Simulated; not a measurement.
# AlGaAs2: sliding across a plane

The task, for AlGaAs2: slide the crystal rigidly across a (0 1 -1) plane.

Method: DFT PBEsol, scalar-relativistic, plane waves, PAW.

### 1 The system as given

Symmetry: R3m, No. 160, trigonal system. The conventional cell has a = 4.011 Å, b = 4.011 Å, c = 19.638 Å, α = 90.00°, β = 90.00°, γ = 120.00°. Al (site symmetry 3m) has 4 As at 2.45 to 2.46 Å in its first shell of neighbours. Ga (site symmetry 3m) has 4 As at 2.46 Å in its first shell of neighbours. As (site symmetry 3m) is surrounded by 1 Al at 2.46 Å and 3 Ga at 2.46 Å. As (site symmetry 3m) has 3 Al at 2.45 Å and 1 Ga at 2.46 Å in its first shell of neighbours.

Coordinates:

```
Al Ga As
1.0
     2.00566   -3.47391    0.00000
     2.00566   -1.15797   -6.54588
    10.02831    3.47391    0.00000
Al Ga As
3 3 6
Direct
  0.33301 0.00072 0.33325
  0.66635 0.00072 0.66659
  0.99968 0.00072 0.99992
  0.66684 0.49961 0.16671
  0.00017 0.49961 0.50004
  0.33351 0.49961 0.83338
  0.16646 0.62547 0.04161
  0.49979 0.62547 0.37495
  0.83313 0.62547 0.70828
  0.83369 0.12419 0.20842
  0.16703 0.12419 0.54176
  0.50036 0.12419 0.87509
```

It goes back to an entry of the Materials Project, which need not be the stable form.

No relaxation comes first: the listed cell is the starting point.

### 2 The reference cell

The cell is repeated 3 times, 12 atoms in all. The reference gives a free energy of -41685.8590 eV, pressure -0.14 GPa, largest force 0.037 eV/Å and gap on the mesh 0.81 eV. It was computed beforehand with the settings of the runs below.

### 3 Next: sliding across a plane

The cut lies on the cell's a–b face, a (0 1 -1) plane of area 26.67 Å², between layers 1.28 Å apart (As below, Ga above); the cell is 10.3 Å thick. Vector c is tilted by f times 1·a + 1·b (length 8.966 Å) with the atoms' Cartesian places fixed: one unrelaxed fault per cell.

### 4 Point f = 0.167

input.yaml

```yaml
crystal:
  lattice:
    - [2.0056614335, -3.4739075056, 0.0]
    - [2.0056614335, -1.1579691685, -6.5458783057]
    - [10.6969946894, 2.701773664, -1.0911979136]
  atoms:
    - { symbol: Al, position: [0.2948203766, -0.0374681034, 0.22910296] }
    - { symbol: Al, position: [0.5725870432, -0.0930347701, 0.5624362933] }
    - { symbol: Al, position: [0.8503537099, -0.1486014368, 0.8957696267] }
    - { symbol: Ga, position: [0.6564099063, 0.4891844563, 0.06255965] }
    - { symbol: Ga, position: [-0.065823427, 0.4336177897, 0.3958929833] }
    - { symbol: Ga, position: [0.2119432397, 0.378051123, 0.7292263167] }
    - { symbol: As, position: [0.0101836134, 0.4691919067, 0.9374647467] }
    - { symbol: As, position: [0.4546502801, 0.5803252401, 0.27079808] }
    - { symbol: As, position: [0.7324169467, 0.5247585734, 0.6041314133] }
    - { symbol: As, position: [0.8163096015, 0.1068109048, 0.1042729767] }
    - { symbol: As, position: [0.0940762681, 0.0512442381, 0.43760631] }
    - { symbol: As, position: [0.3718429348, -0.0043224285, 0.7709396433] }
basis:
  ecutwfc: 420
kpoints:
  mp_grid: { grid: [7, 4, 3] }
hamiltonian:
  xc: pbesol
scf:
  occupations: { method: gaussian, width: 0.05 }
output:
  forces: true
  stress: true
  eigenvalues: true
```

Started as:

```
$ dft run input.yaml --threads 2 --pin off --max-ram 5120MiB --backend cpu --events-out ev --progress --plain --runs-dir out
```

The log of the run (excerpt; [...] marks lines left out):

```text
Warning: RAYON_NUM_THREADS=2 ignored (pool sized by the plan → 2); use --threads N
[...]
Pseudopotentials: kind: paw
Pseudopotential: Al, paw, valence charge 3, recommended cutoff 420 eV (normal), Al.paw
Pseudopotential: Ga, paw, valence charge 13, recommended cutoff 420 eV (normal), Ga.paw
Pseudopotential: As, paw, valence charge 15, recommended cutoff 420 eV (normal), As.paw
Functional definition: PBEsol
[...]
Crystal: 12 atoms, lattice volume = 273.650 Å³
Basis set: ecut = 420 eV, 5343 PW (Γ), exchange–correlation on 54×96×150 points (8 copies of the dense FFT grid, shifted against one another)
Bands: 83, of which v1, the nominal top of the filled ones, is band 69 counted from 1 (68 counted from 0)
Symmetry: 1 space group operations
Space group: P1 (ITA 1), of the structure as read, at distance tolerance 6.5e-5 Å
k-points: 43 of 84 (time reversal used)
[...]
SCF iter   1: F=—  HF=-41677.281627 eV  |F-HF|=—  |Δ(HF+E_count)|=         —  Δρ=4.49e-3  dr2=9.61e-2  ethr=1.77e-3  ⟨swp⟩=6.1  Hψ=14067  notcnv=0  defer=65
[...]
SCF iter   8: F=-41677.257628 eV  HF=-41677.257628 eV  |F-HF|=4.52e-8  |Δ(HF+E_count)|=   2.10e-9  Δρ=3.25e-6  dr2=7.24e-8  ethr=7.25e-11  ⟨swp⟩=10.6  Hψ=17635  notcnv=0
[...]
SCF converged after 8 iterations
Free energy (F): -41677.257628 eV
[...]
E sigma→0 (E₀):  -41677.256639 eV
Entropy (-TS):   -0.001977 eV (-0.165 meV/atom)
Fermi energy:    7.724049 eV
[...]
--- Forces (eV/Å), atoms counted from 1 ---
  atom   1  Al    -0.08086155    -0.13260001    -0.10510949
  atom   2  Al    -0.11950926    -0.15397418    -0.09735539
  atom   3  Al     0.15580559    -0.67896146    -1.07577527
  atom   4  Ga    10.11582755    22.77557743    -3.19303744
  atom   5  Ga    -0.05049126    -0.13688979     0.37346179
  atom   6  Ga    -0.36751629    -0.19730191     0.16945447
  atom   7  As    -9.43642126   -23.15688987     2.28290009
  atom   8  As    -0.33292838     0.17810861    -0.06360360
[...]
--- Stress (GPa, compression-positive) ---
        1.723522       9.442911       0.756287
        9.442910      21.893136      -0.741422
        0.756286      -0.741419       4.054158
  P = ⅓ Tr σ = 9.2236 GPa (92.236 kbar)
--- Band table (eV; the first three rows and the last of 43) ---
[...]
```

Wall time 40 s (2 threads of Intel Xeon Platinum 8259CL at 2.50GHz (Skylake/Cascade Lake), shared host); peak memory 1.1 GiB.

### 5 At f = 0.333

input.yaml

```yaml
crystal:
  lattice:
    - [2.0056614335, -3.4739075056, 0.0]
    - [2.0056614335, -1.1579691685, -6.5458783057]
    - [11.3652810791, 1.9301030101, -2.1817412393]
  atoms:
    - { symbol: Al, position: [0.2566518234, -0.0756366566, 0.22910296] }
    - { symbol: Al, position: [0.4788851568, -0.1867366566, 0.5624362933] }
    - { symbol: Al, position: [0.7011184901, -0.2978366566, 0.8957696267] }
    - { symbol: Ga, position: [0.6459874687, 0.4787620187, 0.06255965] }
    - { symbol: Ga, position: [-0.131779198, 0.3676620187, 0.3958929833] }
    - { symbol: Ga, position: [0.0904541353, 0.2565620187, 0.7292263167] }
    - { symbol: As, position: [-0.1459980134, 0.3130102799, 0.9374647467] }
    - { symbol: As, position: [0.4095353199, 0.5352102799, 0.27079808] }
    - { symbol: As, position: [0.6317686533, 0.4241102799, 0.6041314133] }
    - { symbol: As, position: [0.7989377235, 0.0894390269, 0.1042729767] }
    - { symbol: As, position: [0.0211710569, -0.0216609731, 0.43760631] }
    - { symbol: As, position: [0.2434043902, -0.1327609731, 0.7709396433] }
basis:
  ecutwfc: 420
kpoints:
  mp_grid: { grid: [7, 4, 3] }
hamiltonian:
  xc: pbesol
scf:
  occupations: { method: gaussian, width: 0.05 }
output:
  forces: true
  stress: true
  eigenvalues: true
```

Started as:

```
$ dft run input.yaml --threads 2 --pin off --max-ram 5120MiB --backend cpu --events-out ev --progress --plain --runs-dir out
```

The log of the run (excerpt; [...] marks lines left out):

```text
[...]
SCF converged after 9 iterations
Free energy (F): -41676.298962 eV
[...]
E sigma→0 (E₀):  -41676.296230 eV
Entropy (-TS):   -0.005462 eV (-0.455 meV/atom)
Fermi energy:    7.728568 eV
[...]
--- Forces (eV/Å), atoms counted from 1 ---
  atom   1  Al     0.03623440     0.02409169     0.13685925
  atom   2  Al    -0.03136971    -0.02000564     0.03528808
  atom   3  Al    -6.97046091    -4.02563284    -6.04705962
  atom   4  Ga    10.89610169     6.29217927     0.58178882
  atom   5  Ga     0.07073219     0.04387252    -0.07221744
  atom   6  Ga    -0.24768605    -0.13760968     0.14435412
  atom   7  As   -14.02232590    -8.09820508    -3.47095345
  atom   8  As     0.43338551     0.25720629     0.21228001
[...]
--- Stress (GPa, compression-positive) ---
       17.797042      10.326402       7.517163
       10.326400       5.919383       4.336902
        7.517160       4.336905      13.502623
  P = ⅓ Tr σ = 12.4063 GPa (124.063 kbar)
--- Band table (eV; the first three rows and the last of 43) ---
[...]
```

It took 44 s on 2 threads of Intel Xeon Platinum 8259CL at 2.50GHz (Skylake/Cascade Lake), shared host; peak memory 1.1 GiB.

### 6 Point f = 0.500

input.yaml

```yaml
crystal:
  lattice:
    - [2.0056614335, -3.4739075056, 0.0]
    - [2.0056614335, -1.1579691685, -6.5458783057]
    - [12.033968601, 1.1579691685, -3.2729391529]
  atoms:
    - { symbol: Al, position: [0.21846036, -0.11382812, 0.22910296] }
    - { symbol: Al, position: [0.3851270267, -0.2804947867, 0.5624362933] }
    - { symbol: Al, position: [0.5517936933, -0.4471614533, 0.8957696267] }
    - { symbol: Ga, position: [0.635558775, 0.468333325, 0.06255965] }
    - { symbol: Ga, position: [-0.1977745583, 0.3016666583, 0.3958929833] }
    - { symbol: Ga, position: [-0.0311078917, 0.1349999917, 0.7292263167] }
    - { symbol: As, position: [-0.3022733867, 0.1567349067, 0.9374647467] }
    - { symbol: As, position: [0.36439328, 0.49006824, 0.27079808] }
    - { symbol: As, position: [0.5310599467, 0.3234015733, 0.6041314133] }
    - { symbol: As, position: [0.7815554183, 0.0720567217, 0.1042729767] }
    - { symbol: As, position: [-0.051777915, -0.094609945, 0.43760631] }
    - { symbol: As, position: [0.1148887517, -0.2612766117, 0.7709396433] }
basis:
  ecutwfc: 420
kpoints:
  mp_grid: { grid: [7, 4, 3] }
hamiltonian:
  xc: pbesol
scf:
  occupations: { method: gaussian, width: 0.05 }
output:
  forces: true
  stress: true
  eigenvalues: true
```

Started as:

```
$ dft run input.yaml --threads 2 --pin off --max-ram 5120MiB --backend cpu --events-out ev --progress --plain --runs-dir out
```

The log of the run (excerpt; [...] marks lines left out):

```text
[...]
SCF converged after 10 iterations
Free energy (F): -41680.260077 eV
[...]
E sigma→0 (E₀):  -41680.257255 eV
Entropy (-TS):   -0.005645 eV (-0.470 meV/atom)
Fermi energy:    7.451123 eV
[...]
--- Forces (eV/Å), atoms counted from 1 ---
  atom   1  Al     0.13143199     0.01592583     0.17046797
  atom   2  Al     0.01651828    -0.07525294     0.02963430
  atom   3  Al    -7.00231559     0.13861608    -0.04544428
  atom   4  Ga     7.17550997     0.84140587    -0.36257638
  atom   5  Ga     0.00166944     0.09383310     0.02031538
  atom   6  Ga     0.24924118    -0.25448101     0.12379540
  atom   7  As    -8.91710222     0.42793066     0.12166098
  atom   8  As     0.07261029    -0.38071935    -0.04875136
[...]
--- Stress (GPa, compression-positive) ---
       17.784179       0.598388       0.100532
        0.598389       1.663507      -0.678612
        0.100530      -0.678607       0.873844
  P = ⅓ Tr σ = 6.7738 GPa (67.738 kbar)
--- Band table (eV; the first three rows and the last of 43) ---
[...]
```

Wall time 44 s (2 threads of Intel Xeon Platinum 8259CL at 2.50GHz (Skylake/Cascade Lake), shared host); peak memory 1.1 GiB.

### 7 At f = 0.667

input.yaml

```yaml
crystal:
  lattice:
    - [2.0056614335, -3.4739075056, 0.0]
    - [2.0056614335, -1.1579691685, -6.5458783057]
    - [12.7026561229, 0.385835327, -4.3641370664]
  atoms:
    - { symbol: Al, position: [0.1802688966, -0.1520195834, 0.22910296] }
    - { symbol: Al, position: [0.2913688966, -0.3742529168, 0.5624362933] }
    - { symbol: Al, position: [0.4024688966, -0.5964862501, 0.8957696267] }
    - { symbol: Ga, position: [0.6251300813, 0.4579046313, 0.06255965] }
    - { symbol: Ga, position: [-0.2637699187, 0.235671298, 0.3958929833] }
    - { symbol: Ga, position: [-0.1526699187, 0.0134379647, 0.7292263167] }
    - { symbol: As, position: [-0.4585487599, 0.0004595334, 0.9374647467] }
    - { symbol: As, position: [0.3192512401, 0.4449262001, 0.27079808] }
    - { symbol: As, position: [0.4303512401, 0.2226928667, 0.6041314133] }
    - { symbol: As, position: [0.7641731131, 0.0546744165, 0.1042729767] }
    - { symbol: As, position: [-0.1247268869, -0.1675589169, 0.43760631] }
    - { symbol: As, position: [-0.0136268869, -0.3897922502, 0.7709396433] }
basis:
  ecutwfc: 420
kpoints:
  mp_grid: { grid: [7, 4, 3] }
hamiltonian:
  xc: pbesol
scf:
  occupations: { method: gaussian, width: 0.05 }
output:
  forces: true
  stress: true
  eigenvalues: true
```

Started as:

```
$ dft run input.yaml --threads 2 --pin off --max-ram 5120MiB --backend cpu --events-out ev --progress --plain --runs-dir out
```

The log of the run (excerpt; [...] marks lines left out):

```text
[...]
SCF converged after 9 iterations
Free energy (F): -41682.558450 eV
[...]
E sigma→0 (E₀):  -41682.556365 eV
Entropy (-TS):   -0.004170 eV (-0.347 meV/atom)
Fermi energy:    7.447674 eV
[...]
--- Forces (eV/Å), atoms counted from 1 ---
  atom   1  Al     0.14615055     0.08766835     0.33300619
  atom   2  Al    -0.12980572    -0.07384327     0.04923689
  atom   3  Al     0.32690835     0.19252504    -0.41803149
  atom   4  Ga    -0.33746386    -0.20273715    -0.60001123
  atom   5  Ga    -0.00582788    -0.00626847     0.03506426
  atom   6  Ga    -0.16262327    -0.09499065    -0.04572579
  atom   7  As     0.49533427     0.29913836     0.18395981
  atom   8  As     0.27458456     0.16609202     0.12317072
[...]
--- Stress (GPa, compression-positive) ---
        0.577253       1.153699       1.523224
        1.153699      -0.700740       0.844706
        1.523223       0.844711       0.407565
  P = ⅓ Tr σ = 0.0947 GPa (0.947 kbar)
--- Band table (eV; the first three rows and the last of 43) ---
[...]
```

Wall time 39 s (2 threads of Intel Xeon Platinum 8259CL at 2.50GHz (Skylake/Cascade Lake), shared host); peak memory 1.1 GiB.

### 8 f = 0.833

input.yaml

```yaml
crystal:
  lattice:
    - [2.0056614335, -3.4739075056, 0.0]
    - [2.0056614335, -1.1579691685, -6.5458783057]
    - [13.3709425126, -0.3858353269, -5.4546803922]
  atoms:
    - { symbol: Al, position: [0.1421003434, -0.1901881366, 0.22910296] }
    - { symbol: Al, position: [0.1976670101, -0.4679548032, 0.5624362933] }
    - { symbol: Al, position: [0.2532336768, -0.7457214699, 0.8957696267] }
    - { symbol: Ga, position: [0.6147076437, 0.4474821937, 0.06255965] }
    - { symbol: Ga, position: [-0.3297256897, 0.169715527, 0.3958929833] }
    - { symbol: Ga, position: [-0.274159023, -0.1080511397, 0.7292263167] }
    - { symbol: As, position: [-0.6147303867, -0.1557220934, 0.9374647467] }
    - { symbol: As, position: [0.2741362799, 0.3998112399, 0.27079808] }
    - { symbol: As, position: [0.3297029466, 0.1220445733, 0.6041314133] }
    - { symbol: As, position: [0.7468012352, 0.0373025385, 0.1042729767] }
    - { symbol: As, position: [-0.1976320981, -0.2404641281, 0.43760631] }
    - { symbol: As, position: [-0.1420654315, -0.5182307948, 0.7709396433] }
basis:
  ecutwfc: 420
kpoints:
  mp_grid: { grid: [7, 4, 3] }
hamiltonian:
  xc: pbesol
scf:
  occupations: { method: gaussian, width: 0.05 }
output:
  forces: true
  stress: true
  eigenvalues: true
  write_density: true
  write_potential: true
  elf: true
  volumetric_format: npy
```

Started as:

```
$ dft run input.yaml --threads 2 --pin off --max-ram 5120MiB --backend cpu --events-out ev --progress --plain --runs-dir out
```

The log of the run (excerpt; [...] marks lines left out):

```text
Warning: RAYON_NUM_THREADS=2 ignored (pool sized by the plan → 2); use --threads N
[...]
[... 5 set-up lines as earlier in the session ...]
[...]
Crystal: 12 atoms, lattice volume = 273.650 Å³
Basis set: ecut = 420 eV, 5347 PW (Γ), exchange–correlation on 54×96×200 points (8 copies of the dense FFT grid, shifted against one another)
Bands: 83, of which v1, the nominal top of the filled ones, is band 69 counted from 1 (68 counted from 0)
[... 2 set-up lines as earlier in the session ...]
k-points: 43 of 84 (time reversal used)
[...]
SCF converged after 8 iterations
Free energy (F): -41683.518420 eV
[...]
E sigma→0 (E₀):  -41683.517577 eV
Entropy (-TS):   -0.001685 eV (-0.140 meV/atom)
Fermi energy:    7.703015 eV
[...]
--- Forces (eV/Å), atoms counted from 1 ---
  atom   1  Al     0.19219765     0.41826534     0.15755134
  atom   2  Al    -0.13254067     0.08187057     0.19200123
  atom   3  Al    -0.62038647    -0.53494585     0.39697891
  atom   4  Ga     0.62965182     0.12842818    -0.77425297
  atom   5  Ga     0.14958247     0.19290089    -0.15351448
  atom   6  Ga     0.15313544     0.13062216    -0.31335568
  atom   7  As    -0.85284723    -0.04551795     1.20847148
  atom   8  As     0.21679913    -0.21960957     0.00185282
[...]
--- Stress (GPa, compression-positive) ---
        2.893092       0.658905      -0.659640
        0.658906       0.182629      -0.693130
       -0.659640      -0.693124      -0.421821
  P = ⅓ Tr σ = 0.8846 GPa (8.846 kbar)
--- Band table (eV; the first three rows and the last of 43) ---
[...]
```

Run time: 54 s. Hardware: 2 threads of Intel Xeon Platinum 8259CL at 2.50GHz (Skylake/Cascade Lake), shared host; peak memory 1.1 GiB.

Density in a lattice plane of the grid's cell (edges 6.94 and 14.45 Å, at 0.253 of the third edge), which holds Al and As.

Ten even steps from '0' (0.03 e/Å³) to '9' (16.58 e/Å³):
```
000000000041
000000000000
000000000000
000000000000
000000000000
000000000000
040000000000
037000000000
000000000000
000000000000
000000000000
000000000000
000000000000
000064000000
000019200000
000000000000
000000000000
000000000000
000000000000
000000000000
```
Columns run along the first of these edges and rows up along the second, over one cell in 12 and 20 even steps from the bottom left corner. Atoms in the plane (fractional): Al at (0.25, 0.90), As at (0.40, 0.27).

ELF in the same plane.

Ten even steps from ' ' (0.03) to '@' (0.90):
```
%%++  ::--..  ..**##==**
##%%..::  ==..  ..**##**
++====..  --::    ..==**
..    --####--      ....
--      ==**++::    ::--
****==..::++++--..  --**
**--**%%++==**==..  ..**
##==::##@@--  ==::    --
--******@@%%    --::    
  ::==++++++--..--==..  
  ..::....  ..--++--..  
  ..++**--    ..--==::  
  ..**####**--..--==::  
    ==**::--####--====..
..    ****::++@@@@  ::--
++..  ..**##**##@@--  ==
++--....::--====----::--
--::..  ....::::..    ::
..::      ..--++##**--..
--====::    ..++######**
```
Columns run along the first of these edges and rows up along the second, over one cell in 12 and 20 even steps from the bottom left corner. Atoms in the plane (fractional): Al at (0.25, 0.90), As at (0.40, 0.27).

Both are smooth fields of the valence electrons: close to the nuclei they are not physical.

Maxima of ELF outside the ion cores: 0.93 on the Al–As line, 0.9 Å from Al; 0.78 beside As, off the lines to its neighbours, 1.2 Å from As; 0.77 on the As–Ga line, 1.1 Å from As.

### 9 At f = 0.083

input.yaml

```yaml
crystal:
  lattice:
    - [2.0056614335, -3.4739075056, 0.0]
    - [2.0056614335, -1.1579691685, -6.5458783057]
    - [10.3624503623, 3.0880721786, -0.5452716629]
  atoms:
    - { symbol: Al, position: [0.3139275634, -0.0183609166, 0.22910296] }
    - { symbol: Al, position: [0.6194942301, -0.0461275832, 0.5624362933] }
    - { symbol: Al, position: [0.9250608968, -0.0738942499, 0.8957696267] }
    - { symbol: Ga, position: [0.6616273812, 0.4944019312, 0.06255965] }
    - { symbol: Ga, position: [-0.0328059522, 0.4666352645, 0.3958929833] }
    - { symbol: Ga, position: [0.2727607145, 0.4388685978, 0.7292263167] }
    - { symbol: As, position: [0.0883681733, 0.5473764666, 0.9374647467] }
    - { symbol: As, position: [0.4772348399, 0.6029097999, 0.27079808] }
    - { symbol: As, position: [0.7828015066, 0.5751431333, 0.6041314133] }
    - { symbol: As, position: [0.8250059677, 0.115507271, 0.1042729767] }
    - { symbol: As, position: [0.1305726344, 0.0877406044, 0.43760631] }
    - { symbol: As, position: [0.436139301, 0.0599739377, 0.7709396433] }
basis:
  ecutwfc: 420
kpoints:
  mp_grid: { grid: [7, 4, 3] }
hamiltonian:
  xc: pbesol
scf:
  occupations: { method: gaussian, width: 0.05 }
output:
  forces: true
  stress: true
  eigenvalues: true
```

Started as:

```
$ dft run input.yaml --threads 2 --pin off --max-ram 5120MiB --backend cpu --events-out ev --progress --plain --runs-dir out
```

The log of the run (excerpt; [...] marks lines left out):

```text
Warning: RAYON_NUM_THREADS=2 ignored (pool sized by the plan → 2); use --threads N
[...]
[... 5 set-up lines as earlier in the session ...]
[...]
Crystal: 12 atoms, lattice volume = 273.650 Å³
Basis set: ecut = 420 eV, 5343 PW (Γ), exchange–correlation on 54×96×150 points (8 copies of the dense FFT grid, shifted against one another)
Bands: 83, of which v1, the nominal top of the filled ones, is band 69 counted from 1 (68 counted from 0)
[... 2 set-up lines as earlier in the session ...]
k-points: 43 of 84 (time reversal used)
[...]
SCF converged after 8 iterations
Free energy (F): -41683.586148 eV
[...]
E sigma→0 (E₀):  -41683.586148 eV
Entropy (-TS):   -0.000000 eV (-0.000 meV/atom)
Fermi energy:    7.495065 eV
[...]
--- Forces (eV/Å), atoms counted from 1 ---
  atom   1  Al    -0.03170863    -0.21614497    -0.12659794
  atom   2  Al    -0.01220217    -0.09241459    -0.11190344
  atom   3  Al     0.68229522    -0.11753615    -0.71228614
  atom   4  Ga     0.87773848     8.03785358     1.73491206
  atom   5  Ga    -0.03981938    -0.09945445     0.21020015
  atom   6  Ga    -0.19834429    -0.06510678     0.17483269
  atom   7  As    -0.43465643    -8.22724482    -2.07174132
  atom   8  As    -0.19113622     0.14648115    -0.00180232
[...]
--- Stress (GPa, compression-positive) ---
       -2.603058       1.893756       1.754114
        1.893756       8.945524       2.551525
        1.754113       2.551532       0.723804
  P = ⅓ Tr σ = 2.3554 GPa (23.554 kbar)
--- Band table (eV; the first three rows and the last of 43) ---
[...]
```

It took 37 s on 2 threads of Intel Xeon Platinum 8259CL at 2.50GHz (Skylake/Cascade Lake), shared host; peak memory 1 GiB.

[end of part 1 of 2]
